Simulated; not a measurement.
# MnH2O2: magnetic order and moments, part 2 of 3

Aim, for MnH2O2: find which magnetic order is lowest.

DFT PBE, scalar-relativistic, plane waves, PAW for the base; runs at other levels say so in their headings and inputs. The steps go on from the part before. Steps at another level of theory say so in their titles or inputs.

## (4) Magnetic start with U = 2 eV: ferromagnetic

File input.yaml:

```yaml
crystal:
  lattice:
    - [2.8705564516, -1.6585866287, 0.0]
    - [2.8705564516, 1.6585866287, 0.0]
    - [-0.0086675888, 0.0, 4.6264882255]
  atoms:
    - { symbol: Mn, position: [0.91289782, 0.91289782, 0.02225726], spin: 4.0 }
    - { symbol: H, position: [0.57868567, 0.57868567, 0.46290034] }
    - { symbol: H, position: [0.24433749, 0.24433749, 0.58113254] }
    - { symbol: O, position: [0.57925873, 0.57925873, 0.25387189] }
    - { symbol: O, position: [0.2454061, 0.2454061, 0.79023397] }
basis:
  ecutwfc: 420
kpoints:
  mp_grid: { grid: [12, 12, 8] }
hamiltonian:
  xc: pbe
  hubbard: { sites: [{ species: Mn, l: d, u_eff: 2.0 }] }
scf:
  occupations: { method: gaussian, width: 0.05 }
output:
  forces: true
  stress: true
  eigenvalues: true
  populations: true
magnetization:
  spin_polarized: true
```

Started as:

```bash
$ dft run input.yaml --threads 1 --pin off --max-ram 2560MiB --backend cpu --events-out ev --progress --plain --runs-dir out
```

The program printed:

```text
Warning: RAYON_NUM_THREADS=1 ignored (pool sized by the plan → 1); use --threads N
Mn: projections on atomic orbitals take those of the free atom [Ne] 3s2 3p6 3d5 4s2, of charge +0.00 (hamiltonian.pseudopotentials.projection_atoms); the dataset's partial waves leave at most 9.0e-7 of an orbital's norm unspanned inside its sphere
H: projections on atomic orbitals take those of the free atom 1s1, of charge +0.00 (hamiltonian.pseudopotentials.projection_atoms); the dataset's partial waves leave at most 1.2e-11 of an orbital's norm unspanned inside its sphere
O: projections on atomic orbitals take those of the free atom [He] 2s2 2p4, of charge +0.00 (hamiltonian.pseudopotentials.projection_atoms); the dataset's partial waves leave at most 1.9e-8 of an orbital's norm unspanned inside its sphere
Engine: dft, aarch64-unknown-linux-gnu
Pseudopotentials: kind: paw
Pseudopotential: Mn, paw, valence charge 15, recommended cutoff 420 eV (normal), Mn.paw
Pseudopotential: H, paw, valence charge 1, recommended cutoff 420 eV (normal), H.paw
Pseudopotential: O, paw, valence charge 6, recommended cutoff 420 eV (normal), O.paw
Functional definition: PBE
  parameter kappa = 0.804
  parameter beta = 0.06672455060314922
  exchange = pbe_x(kappa = kappa, mu = beta*pi^2/3)
  correlation = pbe_c(beta = beta)
Crystal: 5 atoms, lattice volume = 44.054 Å³
Basis set: ecut = 420 eV, 915 PW (Γ), exchange–correlation on 48×48×64 points (8 copies of the dense FFT grid, shifted against one another)
Bands: 22, of which v1, the nominal top of the filled ones, is band 15 counted from 1 (14 counted from 0)
Symmetry: 2 space group operations
Space group: Cm (ITA 8), of the structure as read, at distance tolerance 3.5e-5 Å
Magnetic group: BNS 8.32 (UNI 39), of the structure as read, at distance tolerance 3.5e-5 Å
k-points: 320 of 1152 (time reversal used)
Non-local potential: Mn, projectors of the file, l = 0: 3, l = 1: 2, l = 2: 3, l = 3: 1
Non-local potential: H, projectors of the file, l = 0: 2, l = 1: 1
Non-local potential: O, projectors of the file, l = 0: 2, l = 1: 2, l = 2: 1
PAW form: soft (Blöchl's): semilocal exchange-correlation on the pseudo side does not see the compensation charge
PAW one-centre angular grid: Mn, 590 points (default); XC on 64 Gauss nodes
PAW one-centre angular grid: H, 110 points (default); XC on 64 Gauss nodes
PAW one-centre angular grid: O, 110 points (default); XC on 64 Gauss nodes
Initial density: superposition of atomic densities (chi_scale 0.1, normalization cell, long waves kept (reshape's long-wave potential 0.13 eV rms))
Starting moments: Σ|m| = 4 μB on 1 of 5 sites
Initial wavefunctions: pseudopotential atomic-orbital guess
Functional: x = pbe(κ = 0.804, μ = 0.2195149727645171), c = pbe(β = 0.06672455060314922)
SCF iter   1: F=—  HF=-5072.731708 eV  |F-HF|=—  |Δ(HF+E_count)|=         —  Δρ=3.26e-1 (↑1.50e-1 ↓3.26e-1)  dr2=1.07e2  dr2_m=3.88e0  M=1.975 μB ∫|m|=2.012 μB  β_m=0.30  ethr=3.10e-3  ⟨swp⟩=5.3  Hψ=57184  notcnv=0
preconditioner: auto → none  [metal: Δε(μ)=0.002 eV  Ē_g=13.769 eV  σ=0.050 eV  W_gap=0.02  n_scr=8 (ndim 8)  ℏωp=25.6 eV  f_vac=0.000  D(μ)=5.19/eV (n_scr^D=72)  sad-step TF]
SCF iter   2: F=—  HF=-5066.707901 eV  |F-HF|=—  |Δ(HF+E_count)|=    6.02e0  Δρ=1.10e-1 (↑9.16e-2 ↓1.10e-1)  dr2=7.27e0  dr2_m=2.28e0  M=5.000 μB ∫|m|=5.000 μB  β_m=1.00  ethr=3.10e-3  ⟨swp⟩=4.0  Hψ=39537  notcnv=0  defer=1412
SCF iter   3: F=—  HF=-5064.728533 eV  |F-HF|=—  |Δ(HF+E_count)|=    1.98e0  Δρ=3.15e-2 (↑3.15e-2 ↓2.91e-2)  dr2=9.76e-1  dr2_m=3.79e-3  M=5.000 μB ∫|m|=5.000 μB  β_m=1.00  ethr=3.10e-3  ⟨swp⟩=3.1  Hψ=32655  notcnv=0  defer=1549
SCF iter   4: F=—  HF=-5065.104340 eV  |F-HF|=—  |Δ(HF+E_count)|=   3.76e-1  Δρ=1.67e-2 (↑1.44e-2 ↓1.67e-2)  dr2=1.42e-1  dr2_m=5.14e-3  M=5.000 μB ∫|m|=5.000 μB  β_m=0.30  ethr=3.10e-3  ⟨swp⟩=2.9  Hψ=28369  notcnv=0  defer=1482
Mixer restart at iter 4: flushing history
spin-set hold released at iteration 4 (site moments contracting): the magnetisation degrees of freedom join the quasi-Newton model from the next iteration; the mixer history was flushed
SCF iter   5: F=—  HF=-5065.378498 eV  |F-HF|=—  |Δ(HF+E_count)|=   2.74e-1  Δρ=1.11e-2 (↑1.01e-2 ↓1.11e-2)  dr2=5.43e-2  dr2_m=7.91e-3  M=5.000 μB ∫|m|=5.000 μB  β_m=0.62  ethr=4.91e-4  ⟨swp⟩=2.2  Hψ=18925  notcnv=0  defer=1482
SCF iter   6: F=—  HF=-5065.698128 eV  |F-HF|=—  |Δ(HF+E_count)|=   3.20e-1  Δρ=8.06e-3 (↑8.06e-3 ↓6.60e-3)  dr2=7.61e-2  dr2_m=8.11e-4  M=5.000 μB ∫|m|=5.000 μB  β_m=0.52  ethr=1.87e-4  ⟨swp⟩=3.1  Hψ=30475  notcnv=0  defer=1482
SCF iter   7: F=—  HF=-5065.679163 eV  |F-HF|=—  |Δ(HF+E_count)|=   1.90e-2  Δρ=1.47e-3 (↑1.47e-3 ↓1.33e-3)  dr2=1.20e-3  dr2_m=4.18e-4  M=5.000 μB ∫|m|=5.000 μB  β_m=0.61  ethr=1.87e-4  ⟨swp⟩=2.8  Hψ=26469  notcnv=0  defer=1482
SCF iter   8: F=—  HF=-5065.679029 eV  |F-HF|=—  |Δ(HF+E_count)|=   1.34e-4  Δρ=9.87e-4 (↑9.69e-4 ↓9.87e-4)  dr2=1.02e-3  dr2_m=7.70e-5  M=5.000 μB ∫|m|=5.000 μB  β_m=0.53  ethr=4.15e-6  ⟨swp⟩=2.7  Hψ=27029  notcnv=0  defer=1482
SCF iter   9: F=—  HF=-5065.678720 eV  |F-HF|=—  |Δ(HF+E_count)|=   3.09e-4  Δρ=1.21e-4 (↑1.05e-4 ↓1.21e-4)  dr2=5.68e-6  dr2_m=2.70e-6  M=5.000 μB ∫|m|=5.000 μB  β_m=0.62  ethr=3.51e-6  ⟨swp⟩=2.1  Hψ=20624  notcnv=0  defer=1482
SCF iter  10: F=—  HF=-5065.678722 eV  |F-HF|=—  |Δ(HF+E_count)|=   1.56e-6  Δρ=6.04e-5 (↑6.04e-5 ↓5.38e-5)  dr2=2.77e-6  dr2_m=6.12e-7  M=5.000 μB ∫|m|=5.000 μB  β_m=0.61  ethr=1.96e-8  ⟨swp⟩=2.3  Hψ=21528  notcnv=0  defer=1482
SCF iter  11: F=—  HF=-5065.678722 eV  |F-HF|=—  |Δ(HF+E_count)|=   1.81e-7  Δρ=3.66e-5 (↑3.66e-5 ↓3.39e-5)  dr2=1.26e-6  dr2_m=1.68e-7  M=5.000 μB ∫|m|=5.000 μB  β_m=0.54  ethr=9.56e-9  ⟨swp⟩=2.3  Hψ=19854  notcnv=0  defer=1482
SCF iter  12: F=-5065.678721 eV  HF=-5065.678721 eV  |F-HF|=6.08e-8  |Δ(HF+E_count)|=   2.37e-7  Δρ=1.19e-5 (↑1.19e-5 ↓8.96e-6)  dr2=8.15e-8  dr2_m=2.22e-8  M=5.000 μB ∫|m|=5.000 μB  ethr=3.45e-10  ⟨swp⟩=8.8  Hψ=75863  notcnv=0
SCF 1 converged in 12 iterations: F = -5065.678721 eV  dr2 = 8.15e-8
SCF converged after 12 iterations
Magnetization: 5.0000 μB (17.0000 up, 12.0000 down)
Absolute magnetization: 5.0000 μB (∫|ρ↑−ρ↓|, with the PAW one-centre terms)
Spin contamination: 0.0047 ħ² per cell (⟨S²⟩ above its minimum at these occupations)
Per-site moments (μB) at R_I (Å): [(4.2367671381248915, 0.904131951913602), (0.003843214145036968, 0.3989209619410455), (0.0038433630946009263, 0.3990586714189048), (0.03689447042922128, 0.3989209619410455), (0.03690946837266104, 0.3990586714189048)]
Free energy (F): -5065.678721 eV
Harris-Foulkes:  -5065.678721 eV  (|F-HF|=6.08e-8)
Internal energy: -5065.678721 eV  (E = F + TS)
E sigma→0 (E₀):  -5065.678721 eV
Fermi energy:    7.697494 eV
--- Per-component energies (eV) ---
  E_band       = -385.071147
  E_kinetic    = 677.704716
  E_local      = -3405.967567  (includes V_loc(G=0)·N_el)
  E_nonlocal   = 355.773798
  E_hartree    = 1364.676326
  E_xc         = -275.454356
  E_vxc        = -351.894363  (∫ρ·V_xc dr)
  E_hubbard    = 0.265478  (on-site DFT+U / exact-exchange correction)
  E_vhub       = -4.713221  (the Hubbard potential's part of the band-sum identity)
  E_paw        = -1626.815358  (= ΣΔE_a)
  E_vpaw       = -385.321876  (= ΣTr[D̂ρ^β])
  E_aug_tail   = 0.002328  (compensation charges beyond the density's cutoff)
  E_ewald      = -2155.864086
  E_smearing   = -0.000000  (= −TS)
  E_closure    = -0.000000  (closes the sum)
  Σ components = -5065.678721   (vs F -5065.678721, Δ=0.00e0)
--- Forces (eV/Å), atoms counted from 1 ---
  atom   1  Mn    -0.01868508     0.00000000    -0.00915839
  atom   2  H     -0.00000929    -0.00000000     0.25365540
  atom   3  H      0.00446271     0.00000000    -0.23507474
  atom   4  O      0.00719768     0.00000000    -0.12064713
  atom   5  O      0.00703402    -0.00000000     0.11132894
  max |Σ_I F_I| component: 1.04e-4 eV/Å
--- Stress (GPa, compression-positive) ---
        4.670735       0.000000       0.024702
        0.000000       4.628203       0.000000
        0.024702       0.000000       5.121059
  P = ⅓ Tr σ = 4.8067 GPa (48.067 kbar)
--- Band table (eV; the first three rows and the last of 640) ---
  k-point 0 ↑: bands = ["-73.6328", "-42.4332", "-42.3711", "-42.3707", "-13.5322", "-12.3550", "-2.2061", "1.1781", "1.7758", "1.7807", "4.2998", "4.3003", "4.3482", "4.3490", "4.4727", "6.9159", "6.9186", "8.2935", "12.1917", "16.5996", "20.1835", "20.2001"]
  k-point 1 ↑: bands = ["-73.6328", "-42.4332", "-42.3711", "-42.3707", "-13.4942", "-12.4050", "-2.1100", "1.0178", "1.7869", "1.7913", "4.2867", "4.2869", "4.3273", "4.3295", "4.4653", "6.9442", "6.9462", "8.5162", "12.2472", "16.4003", "20.1254", "20.1701"]
  k-point 2 ↑: bands = ["-73.6328", "-42.4332", "-42.3711", "-42.3707", "-13.3851", "-12.5429", "-1.8409", "0.6044", "1.8141", "1.8176", "4.2301", "4.2330", "4.3022", "4.3042", "4.4478", "7.0104", "7.0109", "9.1073", "12.2878", "16.0723", "19.1349", "20.1519"]
  k-point 319 ↓: bands = ["-68.5914", "-37.5016", "-37.4586", "-37.4306", "-12.6550", "-12.4666", "-0.6654", "-0.5048", "2.6799", "3.0565", "3.4536", "3.7832", "10.1629", "11.0174", "11.1825", "11.4220", "11.8389", "13.5261", "13.9039", "15.9407", "17.2147", "17.5935"]
Occupation matrices written to <dir>
--- Löwdin populations: 5 sites ---
  site symbol       q [e]    m [muB]
     0     Mn     13.6934     4.7321
     1      H      0.6420     0.0075
     2      H      0.6422     0.0076
     3      O      6.9133     0.1139
     4      O      6.9133     0.1138
  spilling = 0.006756 (of n_electrons = 29.000000)
```

It took 1.7 min on 1 thread of Arm Neoverse V1, shared host; peak memory 0.95 GiB.

Read-out: -1013.1357 eV/atom at zero smearing, pressure 4.81 GPa, largest force 0.254 eV/Å and a gap of 1.19 eV on the mesh. Site moments in spheres: Mn +4.24 μB; cell moment 5.00 μB.

## (5) Magnetic start with U = 4 eV: no spin polarisation

input.yaml: that of step 4 with these lines changed.

```diff
@@ -6,3 +6,3 @@
   atoms:
-    - { symbol: Mn, position: [0.91289782, 0.91289782, 0.02225726], spin: 4.0 }
+    - { symbol: Mn, position: [0.91289782, 0.91289782, 0.02225726] }
     - { symbol: H, position: [0.57868567, 0.57868567, 0.46290034] }
@@ -17,3 +17,3 @@
   xc: pbe
-  hubbard: { sites: [{ species: Mn, l: d, u_eff: 2.0 }] }
+  hubbard: { sites: [{ species: Mn, l: d, u_eff: 4.0 }] }
 scf:
@@ -24,4 +24 @@
   eigenvalues: true
-  populations: true
-magnetization:
-  spin_polarized: true
```

Started as:

```bash
$ dft run input.yaml --threads 1 --pin off --max-ram 2560MiB --backend cpu --events-out ev --progress --plain --runs-dir out
```

The program printed (excerpt; [...] marks lines left out):

```text
Warning: RAYON_NUM_THREADS=1 ignored (pool sized by the plan → 1); use --threads N
Mn: projections on atomic orbitals take those of the free atom [Ne] 3s2 3p6 3d5 4s2, of charge +0.00 (hamiltonian.pseudopotentials.projection_atoms); the dataset's partial waves leave at most 9.0e-7 of an orbital's norm unspanned inside its sphere
[...]
--- Stress (GPa, compression-positive) ---
      -16.490975       0.000000       1.817863
        0.000000     -12.585444       0.000000
        1.817861       0.000000      -5.605713
  P = ⅓ Tr σ = -11.5607 GPa (-115.607 kbar)
--- Band table (eV; the first three rows and the last of 320) ---
  k-point 0: bands = ["-71.6922", "-40.7924", "-40.5288", "-40.0426", "-13.8111", "-12.6771", "-2.3323", "0.8846", "2.4191", "2.7624", "4.0626", "4.0710", "5.3527", "5.7039", "6.7871", "8.4906", "9.6589", "10.0972", "12.4595", "16.7579"]
[...]
Occupation matrices written to <dir>
```

Wall time 66 s (1 thread of Arm Neoverse V1, shared host); peak memory 0.71 GiB.

This run gives -1012.2649 eV/atom at zero smearing, pressure -11.56 GPa, largest force 1.203 eV/Å and no gap on the mesh. The log warns that the count of filled bands differs between k-points.

[end of part 2 of 3]
